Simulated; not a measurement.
# TiB: a listed cell, distorted in several ways, part 2 of 2

A set of self-consistent runs on TiB under moves of single atoms, random distortions, further strains and shifts, swapped elements, to map its energy surface near the listed cell.

DFT PBE, scalar-relativistic, plane waves, PAW.

## 6. A random distortion, cell strained

What differs from the listed cell: strain xx, yy, zz, yz, xz, xy = +0.3, +1.9, +0.4, -0.1, +0.3, +0.0 %; atoms moved by 0.06 Å root mean square, at most 0.06 Å.

Contents of input.yaml:

```yaml
crystal:
  lattice:
    - [0.0065131, 2.13791457, 2.10822744]
    - [2.1125555, -0.0014707, 2.11621124]
    - [2.10705088, 2.14039375, 0.00403392]
  atoms:
    - { symbol: Ti, position: [0.7398262732, 0.7333722037, 0.7695835317] }
    - { symbol: B, position: [0.0101737268, 0.0166277963, -0.0195835317] }
basis:
  ecutwfc: 420
kpoints:
  mp_grid: { grid: [14, 14, 14] }
hamiltonian:
  xc: pbe
scf:
  occupations: { method: gaussian, width: 0.1 }
output:
  forces: true
  stress: true
  eigenvalues: true
```

Command:

```bash
$ dft run input.yaml --threads 1 --pin off --max-ram 1331MiB --backend cpu --events-out ev --progress --plain --runs-dir out
```

What it wrote, cut to the lines that bear on the results:

```text
Warning: RAYON_NUM_THREADS=1 ignored (pool sized by the plan → 1); use --threads N
[...]
Pseudopotentials: kind: paw
Pseudopotential: Ti, paw, valence charge 12, recommended cutoff 420 eV (normal), Ti.paw
Pseudopotential: B, paw, valence charge 3, recommended cutoff 420 eV (normal), B.paw
Functional definition: PBE
[...]
Crystal: 2 atoms, lattice volume = 19.024 Å³
Basis set: ecut = 420 eV, 347 PW (Γ), exchange–correlation on 48×40×48 points (8 copies of the dense FFT grid, shifted against one another)
Bands: 12, of which v1, the nominal top of the filled ones, is band 8 counted from 1 (7 counted from 0)
Symmetry: 1 space group operations
Space group: P1 (ITA 1), of the structure as read, at distance tolerance 2.7e-5 Å
k-points: 1376 of 2744 (time reversal used)
[...]
SCF iter   1: F=—  HF=-2651.285218 eV  |F-HF|=—  |Δ(HF+E_count)|=         —  Δρ=1.01e-2  dr2=1.80e-2  ethr=1.77e-3  ⟨swp⟩=4.8  Hψ=84088  notcnv=0
[...]
SCF iter   6: F=-2651.281865 eV  HF=-2651.281865 eV  |F-HF|=9.09e-12  |Δ(HF+E_count)|=   1.24e-8  Δρ=5.09e-6  dr2=2.41e-9  ethr=4.78e-10  ⟨swp⟩=3.9  Hψ=69951  notcnv=0
[...]
SCF converged after 6 iterations
Free energy (F): -2651.281865 eV
[...]
E sigma→0 (E₀):  -2651.279257 eV
Entropy (-TS):   -0.005216 eV (-2.608 meV/atom)
Fermi energy:    14.883844 eV
[...]
--- Forces (eV/Å), atoms counted from 1 ---
  atom   1  Ti     0.04005709    -0.58679484     2.16714137
  atom   2  B     -0.04004354     0.58678672    -2.16711865
[...]
--- Stress (GPa, compression-positive) ---
      110.881994     -29.200599       8.627639
      -29.200599     113.685620       2.887631
        8.627639       2.887631     104.579479
  P = ⅓ Tr σ = 109.7157 GPa (1097.157 kbar)
--- Band table (eV; the first three rows and the last of 1376) ---
  k-point 0: bands = ["-39.9819", "-16.2395", "-16.1240", "-16.0657", "5.9804", "12.8246", "12.9454", "13.2704", "18.0031", "18.1861", "25.7930", "26.6835"]
[...]
```

Run time: 19 s. Hardware: 1 thread of an x86-64 CPU, shared host; peak memory 0.81 GiB.

## 7. A single atom displaced

Against the listed cell: atom 2 (B) moved by 0.15 Å.

Contents of input.yaml:

```yaml
crystal:
  lattice:
    - [0.0, 2.101, 2.101]
    - [2.101, 0.0, 2.101]
    - [2.101, 2.101, 0.0]
  atoms:
    - { symbol: Ti, position: [0.75, 0.75, 0.75] }
    - { symbol: B, position: [0.035697287, 0.035697287, -0.035697287] }
basis:
  ecutwfc: 420
kpoints:
  mp_grid: { grid: [16, 16, 16] }
hamiltonian:
  xc: pbe
scf:
  occupations: { method: gaussian, width: 0.1 }
output:
  forces: true
  stress: true
  eigenvalues: true
```

Command:

```bash
$ dft run input.yaml --threads 1 --pin off --max-ram 1331MiB --backend cpu --events-out ev --progress --plain --runs-dir out
```

What it wrote, cut to the lines that bear on the results:

```text
Warning: RAYON_NUM_THREADS=1 ignored (pool sized by the plan → 1); use --threads N
[...]
[... 4 set-up lines as earlier in the session ...]
[...]
Crystal: 2 atoms, lattice volume = 18.548 Å³
Basis set: ecut = 420 eV, 339 PW (Γ), exchange–correlation on 40×40×40 points (8 copies of the dense FFT grid, shifted against one another)
Bands: 12, of which v1, the nominal top of the filled ones, is band 8 counted from 1 (7 counted from 0)
Symmetry: 4 space group operations
Space group: Imm2 (ITA 44), of the structure as read, at distance tolerance 2.6e-5 Å
k-points: 621 of 4096 (time reversal used)
[...]
the search or the solves at the SCF's close seem to have found levels that the self-consistency loop had missed (the run counts 1). By its estimate they hold under 1e-12 electrons; where the run keeps them, the occupations were computed again with them
[...]
SCF converged after 6 iterations
Free energy (F): -2650.846505 eV
[...]
E sigma→0 (E₀):  -2650.843975 eV
Entropy (-TS):   -0.005060 eV (-2.530 meV/atom)
Fermi energy:    15.321430 eV
[...]
--- Forces (eV/Å), atoms counted from 1 ---
  atom   1  Ti     0.00000000     0.00000000     3.00453450
  atom   2  B     -0.00000000    -0.00000000    -3.00452904
[...]
--- Stress (GPa, compression-positive) ---
      125.233373     -41.048334      -0.000000
      -41.048334     125.233373       0.000000
        0.000000       0.000000     112.186751
  P = ⅓ Tr σ = 120.8845 GPa (1208.845 kbar)
--- Band table (eV; the first three rows and the last of 621) ---
  k-point 0: bands = ["-39.5010", "-15.7985", "-15.6085", "-15.5425", "6.3840", "13.1834", "13.2800", "13.7019", "18.5518", "18.6109", "26.5214", "26.6547"]
[...]
```

Run time: 9.9 s. Hardware: 1 thread of an x86-64 CPU, shared host; peak memory 0.59 GiB.

## 8. A distortion of lower symmetry

What differs from the listed cell: strain xx, yy, zz, yz, xz, xy = +4.4, +4.6, +4.6, -1.0, +0.0, +0.0 %; atoms moved by 0.15 Å root mean square, at most 0.15 Å.

Contents of input.yaml:

```yaml
crystal:
  lattice:
    - [0.0, 2.17659398, 2.17659398]
    - [2.19371713, -0.02101, 2.19760398]
    - [2.19371713, 2.19760398, -0.02101]
  atoms:
    - { symbol: Ti, position: [0.714302713, 0.785697287, 0.785697287] }
    - { symbol: B, position: [0.035697287, -0.035697287, -0.035697287] }
basis:
  ecutwfc: 420
kpoints:
  mp_grid: { grid: [14, 14, 14] }
hamiltonian:
  xc: pbe
scf:
  occupations: { method: gaussian, width: 0.1 }
output:
  forces: true
  stress: true
  eigenvalues: true
  populations: true
```

Command:

```bash
$ dft run input.yaml --threads 1 --pin off --max-ram 1331MiB --backend cpu --events-out ev --progress --plain --runs-dir out
```

What it wrote, cut to the lines that bear on the results:

```text
Warning: RAYON_NUM_THREADS=1 ignored (pool sized by the plan → 1); use --threads N
[...]
[... 4 set-up lines as earlier in the session ...]
[...]
Crystal: 2 atoms, lattice volume = 21.187 Å³
Basis set: ecut = 420 eV, 411 PW (Γ), exchange–correlation on 48×48×48 points (8 copies of the dense FFT grid, shifted against one another)
Bands: 12, of which v1, the nominal top of the filled ones, is band 8 counted from 1 (7 counted from 0)
[... 1 set-up line as earlier in the session ...]
Space group: Imm2 (ITA 44), of the structure as read, at distance tolerance 2.8e-5 Å
k-points: 428 of 2744 (time reversal used)
[...]
SCF converged after 6 iterations
Free energy (F): -2651.688448 eV
[...]
E sigma→0 (E₀):  -2651.685064 eV
Entropy (-TS):   -0.006767 eV (-3.384 meV/atom)
Fermi energy:    13.217170 eV
[...]
--- Forces (eV/Å), atoms counted from 1 ---
  atom   1  Ti    -4.82512020     0.00000000    -0.00000000
  atom   2  B      4.82515640     0.00000000     0.00000000
[...]
--- Stress (GPa, compression-positive) ---
       50.476674       0.000000       0.000000
        0.000000      88.985911      61.280105
        0.000000      61.280105      88.985911
  P = ⅓ Tr σ = 76.1495 GPa (761.495 kbar)
--- Band table (eV; the first three rows and the last of 428) ---
  k-point 0: bands = ["-42.0437", "-18.5012", "-18.1896", "-18.1702", "4.4858", "11.2211", "11.3644", "12.1343", "15.9244", "16.1319", "22.1533", "22.2986"]
[...]
--- Löwdin populations: 2 sites ---
  site symbol       q [e]
     0     Ti     11.3590
     1      B      3.6098
  spilling = 0.002079 (of n_electrons = 15.000000)
```

Run time: 6.6 s. Hardware: 1 thread of an x86-64 CPU, shared host; peak memory 0.54 GiB.

By site:

| atom | Löwdin electrons |
| --- | --- |
| Ti1 | 11.36 |
| B2 | 3.61 |

## 9. A random distortion, cell strained

Against the listed cell: strain xx, yy, zz, yz, xz, xy = +1.0, -0.1, -4.0, -1.9, +1.7, -2.1 %; atoms moved by 0.15 Å root mean square, at most 0.15 Å.

Contents of input.yaml:

```yaml
crystal:
  lattice:
    - [-0.00867713, 2.05885394, 1.97559131]
    - [2.15741185, -0.0846703, 2.05158448]
    - [2.07759486, 2.05503012, -0.00485331]
  atoms:
    - { symbol: Ti, position: [0.7972774869, 0.7671251785, 0.7335316516] }
    - { symbol: B, position: [-0.0472774869, -0.0171251785, 0.0164683484] }
basis:
  ecutwfc: 420
kpoints:
  mp_grid: { grid: [16, 14, 16] }
hamiltonian:
  xc: pbe
scf:
  occupations: { method: gaussian, width: 0.1 }
output:
  forces: true
  stress: true
  eigenvalues: true
```

Command:

```bash
$ dft run input.yaml --threads 1 --pin off --max-ram 1331MiB --backend cpu --events-out ev --progress --plain --runs-dir out
```

What it wrote, cut to the lines that bear on the results:

```text
Warning: RAYON_NUM_THREADS=1 ignored (pool sized by the plan → 1); use --threads N
[...]
[... 4 set-up lines as earlier in the session ...]
[...]
Crystal: 2 atoms, lattice volume = 17.940 Å³
Basis set: ecut = 420 eV, 337 PW (Γ), exchange–correlation on 40×40×40 points (8 copies of the dense FFT grid, shifted against one another)
Bands: 12, of which v1, the nominal top of the filled ones, is band 8 counted from 1 (7 counted from 0)
[... 1 set-up line as earlier in the session ...]
Space group: P1 (ITA 1), of the structure as read, at distance tolerance 2.6e-5 Å
k-points: 1796 of 3584 (time reversal used)
[...]
SCF iter   1: F=—  HF=-2649.542172 eV  |F-HF|=—  |Δ(HF+E_count)|=         —  Δρ=1.70e-2  dr2=3.22e-2  ethr=1.77e-3  ⟨swp⟩=4.8  Hψ=107479  notcnv=0
[...]
SCF iter   6: F=-2649.535833 eV  HF=-2649.535833 eV  |F-HF|=2.21e-9  |Δ(HF+E_count)|=   9.58e-9  Δρ=7.51e-6  dr2=5.41e-9  ethr=5.76e-10  ⟨swp⟩=4.1  Hψ=96607  notcnv=0
[...]
SCF converged after 6 iterations
Free energy (F): -2649.535833 eV
[...]
E sigma→0 (E₀):  -2649.533404 eV
Entropy (-TS):   -0.004859 eV (-2.429 meV/atom)
Fermi energy:    16.079619 eV
[...]
--- Forces (eV/Å), atoms counted from 1 ---
  atom   1  Ti    -4.04510297    -2.37593551    -5.38947676
  atom   2  B      4.04508983     2.37597144     5.38948507
[...]
--- Stress (GPa, compression-positive) ---
      163.698994      86.544891      29.275977
       86.544891     151.478835      16.516342
       29.275990      16.516350     105.850686
  P = ⅓ Tr σ = 140.3428 GPa (1403.428 kbar)
--- Band table (eV; the first three rows and the last of 1796) ---
  k-point 0: bands = ["-38.9772", "-15.5280", "-14.9781", "-14.8695", "6.9878", "13.3965", "13.9150", "14.5660", "18.7424", "19.5960", "25.4464", "27.1290"]
[...]
```

Wall time 21 s (1 thread of an x86-64 CPU, shared host); peak memory 0.9 GiB.

## 10. All points side by side

The summary covers parts 1 to 2.

| step | case | energy (meV/atom) | pressure (GPa) | largest force (eV/Å) | gap on the mesh (eV) |
| --- | --- | --- | --- | --- | --- |
| 3 | one element swapped, cell strained: Ti → Zn | n/a | 390.1 | 0.00 | 0.00 |
| 4 | a distortion of lower symmetry | +0.0 | 84.4 | 3.13 | 0.00 |
| 5 | a distortion of lower symmetry | +169.6* | 93.2 | 3.52 | 0.00 |
| 6 | a random distortion, cell strained | +378.4 | 109.7 | 2.25 | 0.00 |
| 7 | a single atom displaced | +596.0* | 120.9 | 3.00 | 0.00 |
| 8 | a distortion of lower symmetry | +175.5 | 76.1 | 4.83 | 0.00 |
| 9 | a random distortion, cell strained | +1251.3* | 140.3 | 7.15 | 0.00 |

Energies are counted from step 4, with the smearing taken to zero; a star marks another k mesh, which can shift energies by itself, so starred rows don't rank against the others. Other atoms or functionals have another zero of energy (n/a). A gap of 0.00 means none on the mesh at this level.

**Reading.** Among the distorted cells of the listed formula and level the largest force, 7.15 eV/Å, comes in step 9, shared by 2 atoms. The pressure is 140.3 GPa in the smallest cell and 76.1 GPa in the largest; between them shape and moved atoms count too. The distorted cells of the listed formula and level show no gap on the mesh.
